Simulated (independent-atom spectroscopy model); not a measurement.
# Na6Ge2Se7: what X-rays and electrons would show

Ahead of a measurement on Na6Ge2Se7, estimate its fluorescence spectrum, its thin-foil X-ray spectrum, its X-ray refractive index and its photoelectron survey.

The numbers are computed with independent-atom spectroscopy model (version 2): independent atoms, textbook formulas over atomic cross sections; no chemical shifts or fine structure; level and line energies, yields and scattering factors come from tables.

## Step 1: The sample

```
formula          : Na6Ge2Se7
density          : 3.512 g/cm³ (from a DFT-relaxed cell)
molar mass       : 836.00 g/mol
atoms per volume : 37.9 per nm³
```

```
element  atoms (%)  mass (%)
     Na       40.0      16.5
     Ge       13.3      17.4
     Se       46.7      66.1
```

## Step 2: Fluorescence lines

Model: primary fluorescence of a thick sample under monochromatic X-rays (Sherman equation, cascade cross sections of xraylib); no secondary enhancement or detector response; lines over 1 keV and 0.3 percent, close pairs merged; depth is the 1/e depth of the way in and out.

The inputs of this calculation:

```json
{
  "elements": ["Na", "Ge", "Se"],
  "counts": [6, 2, 7],
  "density": 3.512,
  "photon_energy": 22.163,
  "incidence_angle": 45,
  "take_off_angle": 45
}
```

Units: density in g/cm³, photon_energy in keV, incidence_angle in degrees, take_off_angle in degrees.

Result record (digits trimmed):

```text
status: converged
line_element: ["Ge", "Ge", "Se", "Se", "Se"]
line_name: ["Ka1+2", "Kb1+3", "Ka1+2", "Kb1+3", "Kb2"]
line_energy [keV]: [9.8758, 10.98, 11.208, 12.494, 12.652]
line_intensity [% of strongest]: [26.442, 4.4245, 100.0, 17.91, 1.0024]
line_depth [um]: [28.96, 33.834, 23.213, 27.716, 28.257]
```

Spectrum (XRF), without widths or background.

```
Ge Kα1+2 9.876      26.4 ########
Ge Kβ1+3 10.98      4.42 #
Se Kα1+2 11.21       100 ################################
Se Kβ1+3 12.49      17.9 ######
  Se Kβ2 12.65      1.00
```
(% of the strongest)

## Step 3: X-ray lines from a thin foil

Model: thin-foil X-ray emission: photons = atoms x relativistic binary-encounter-Bethe cross section (averaged denominator) with Coster-Kronig feeding x tabulated yield and branching; no absorption or detector response; main K, L (from Ca) and M (from Gd) lines over 0.5 percent, close pairs merged.

The inputs of this calculation:

```json
{
  "elements": ["Na", "Ge", "Se"],
  "counts": [6, 2, 7],
  "density": 3.512,
  "beam_energy": 100.0,
  "range_end": 20
}
```

Units: density in g/cm³, beam_energy in keV, range_end in keV.

Result record (digits trimmed):

```text
status: converged
line_element: ["Ge", "Na", "Ge", "Ge", "Se", "Ge", "Se", "Ge", "Se", "Se", "Se", "Ge", "Ge", "Se", "Se", "Se"]
line_name: ["Ll", "Ka1+2", "Ln", "La1+2", "Ll", "Lb1", "Ln", "Lb3+4", "La1+2", "Lb1", "Lb3+4", "Ka1+2", "Kb1+3", "Ka1+2", "Kb1+3", "Kb2"]
line_energy [keV]: [1.0367, 1.041, 1.0678, 1.188, 1.2043, 1.2191, 1.2447, 1.291, 1.3791, 1.4195, 1.4898, 9.8758, 10.98, 11.208, 12.494, 12.652]
line_intensity [% of strongest]: [1.3989, 60.618, 0.53238, 28.554, 4.4598, 12.064, 1.6927, 1.5618, 100.0, 42.733, 5.8506, 20.368, 2.9172, 63.195, 9.4795, 0.52042]
```

Spectrum (EDX), without widths or background.

```
   Ge Lℓ 1.037      1.40 
Na Kα1+2 1.041      60.6 ###################
   Ge Lη 1.068     0.532 
Ge Lα1+2 1.188      28.6 #########
   Se Lℓ 1.204      4.46 #
  Ge Lβ1 1.219      12.1 ####
   Se Lη 1.245      1.69 #
Ge Lβ3+4 1.291      1.56 
Se Lα1+2 1.379       100 ################################
  Se Lβ1 1.419      42.7 ##############
Se Lβ3+4 1.490      5.85 ##
Ge Kα1+2 9.876      20.4 #######
Ge Kβ1+3 10.98      2.92 #
Se Kα1+2 11.21      63.2 ####################
Se Kβ1+3 12.49      9.48 ###
  Se Kβ2 12.65     0.520
```
(% of the strongest)

## Step 4: X-ray refractive index

Model: refractive index n = 1 - delta + i beta from Henke atomic scattering factors, independent atoms (rough under about 100 eV); 1/e length of the intensity, critical angle sqrt(2 delta) where beta is under 0.3 delta.

The inputs of this calculation:

```json
{
  "elements": ["Na", "Ge", "Se"],
  "counts": [6, 2, 7],
  "density": 3.512,
  "photon_energy": [67.6, 91.84, 223.0, 277.0, 352.0, 929.7, 2480.0, 2984.3, 17479.3]
}
```

Units: density in g/cm³, photon_energy in eV.

Result record (digits trimmed):

```text
status: converged
delta: [0.013052, 0.0093982, 0.0063197, 0.0049765, 0.0035301, 0.00054861, 0.00010349, 7.2586e-05, 2.1014e-06]
beta: [0.025678, 0.02065, 0.00579, 0.0035325, 0.001831, 8.725e-05, 2.308e-05, 1.181e-05, 1.1403e-07]
attenuation_length [um]: [0.056839, 0.052023, 0.076414, 0.10083, 0.15308, 1.2163, 1.7237, 2.7995, 49.499]
critical_angle [deg]: ["-", "-", "-", "-", "-", 1.8979, 0.8243, 0.69034, 0.11746]
electron_density [1/A^3]: 0.93111
```

As a table, with the wavelength and the ratio β/δ:

```
energy (eV)   λ (nm)         δ         β    β/δ  1/e length (μm)
     67.600    18.34    0.0131    0.0257    2.0           0.0568
     91.840    13.50   0.00940    0.0207    2.2           0.0520
     223.00    5.560   0.00632   0.00579   0.92           0.0764
     277.00    4.476   0.00498   0.00353   0.71            0.101
     352.00    3.522   0.00353   0.00183   0.52            0.153
     929.70    1.334  5.49e-04  8.73e-05   0.16             1.22
     2480.0   0.4999  1.03e-04  2.31e-05   0.22             1.72
     2984.3   0.4155  7.26e-05  1.18e-05   0.16             2.80
      17479  0.07093  2.10e-06  1.14e-07  0.054             49.5
```

## Step 5: Photoelectron survey

Model: photoelectron survey: area = atoms x Dirac-Hartree-Slater cross section x dipole angular factor (unpolarised) x TPP-2M path with the stated gap; tabulated elemental binding energies, no chemical shifts, flat transmission; full shells over 14 eV, above 150 eV kinetic energy and 1 percent.

The inputs of this calculation:

```json
{
  "elements": ["Na", "Ge", "Se"],
  "counts": [6, 2, 7],
  "density": 3.512,
  "photon_energy": 9251.7,
  "source_analyser_angle": 54.7,
  "valence_electrons": 56,
  "tpp_gap_parameter": 0.0
}
```

Units: density in g/cm³, photon_energy in eV, source_analyser_angle in degrees, tpp_gap_parameter in eV.

Result record (digits trimmed):

```text
status: converged
peak_element: ["Na", "Ge", "Ge", "Se", "Se", "Ge", "Se", "Na", "Ge", "Ge", "Ge", "Se", "Se", "Se"]
peak_orbital: ["2s", "3p3/2", "3p1/2", "3p3/2", "3p1/2", "3s", "3s", "1s", "2p3/2", "2p1/2", "2s", "2p3/2", "2p1/2", "2s"]
peak_binding [eV]: [63.5, 120.8, 124.9, 160.7, 166.5, 180.1, 229.6, 1070.8, 1217.0, 1248.1, 1414.6, 1433.9, 1474.3, 1652.0]
peak_area [% of strongest]: [1.3902, 2.2714, 1.2578, 11.138, 6.2025, 4.2005, 18.164, 21.782, 15.114, 8.3267, 24.521, 70.225, 38.911, 100.0]
```

With kinetic energies (work function left out):

| peak | binding (eV) | kinetic (eV) | area (%) |
| --- | --- | --- | --- |
| Na 2s | 63.5 | 9188.2 | 1.39 |
| Ge 3p3/2 | 120.8 | 9130.9 | 2.27 |
| Ge 3p1/2 | 124.9 | 9126.8 | 1.26 |
| Se 3p3/2 | 160.7 | 9091.0 | 11.1 |
| Se 3p1/2 | 166.5 | 9085.2 | 6.20 |
| Ge 3s | 180.1 | 9071.6 | 4.20 |
| Se 3s | 229.6 | 9022.1 | 18.2 |
| Na 1s | 1070.8 | 8180.9 | 21.8 |
| Ge 2p3/2 | 1217.0 | 8034.7 | 15.1 |
| Ge 2p1/2 | 1248.1 | 8003.6 | 8.33 |
| Ge 2s | 1414.6 | 7837.1 | 24.5 |
| Se 2p3/2 | 1433.9 | 7817.8 | 70.2 |
| Se 2p1/2 | 1474.3 | 7777.4 | 38.9 |
| Se 2s | 1652.0 | 7599.7 | 100 |

Spectrum (XPS), without widths or background.

```
   Na 2s 63.50      1.39 
Ge 3p3/2 120.8      2.27 #
Ge 3p1/2 124.9      1.26 
Se 3p3/2 160.7      11.1 ####
Se 3p1/2 166.5      6.20 ##
   Ge 3s 180.1      4.20 #
   Se 3s 229.6      18.2 ######
    Na 1s 1071      21.8 #######
 Ge 2p3/2 1217      15.1 #####
 Ge 2p1/2 1248      8.33 ###
    Ge 2s 1415      24.5 ########
 Se 2p3/2 1434      70.2 ######################
 Se 2p1/2 1474      38.9 ############
    Se 2s 1652       100 ################################
```
(% of the strongest)

## Step 6: What came out

| quantity | value |
| --- | --- |
| strongest fluorescence line | Se Kα1+2, 11.21 keV |
| depth of that line | 23.2 μm |
| strongest thin-foil line | Se Lα1+2, 1.379 keV |
| δ, β at 17479 eV | 2.10e-06, 1.14e-07 |
| 1/e length at 17479 eV | 49.5 μm |
| critical angle there | 0.117° |
| strongest photoelectron peak | Se 2s, 1652 eV |

In words: In the fluorescence the strongest is Se Kα1+2 at 11.21 keV; Se gives 79 % of the summed signal with 47 % of the atoms. Na shows nothing within the model's range and threshold. In the thin-foil spectrum the strongest is Se Lα1+2 at 1.379 keV; Se gives 64 % of the summed signal with 47 % of the atoms. Ge Lα1+2 and Se Lℓ lie only 16 eV apart and may overlap, as may others. The 1/e length at 17479 eV is 870 times that at 67.60 eV. In the survey the strongest is Se 2s at 1652 eV; Se gives 76 % of the summed signal with 47 % of the atoms. At this photon energy non-dipole terms, left out here, change the areas. Independent atoms give no chemical shifts, near-edge structure or detector effects.
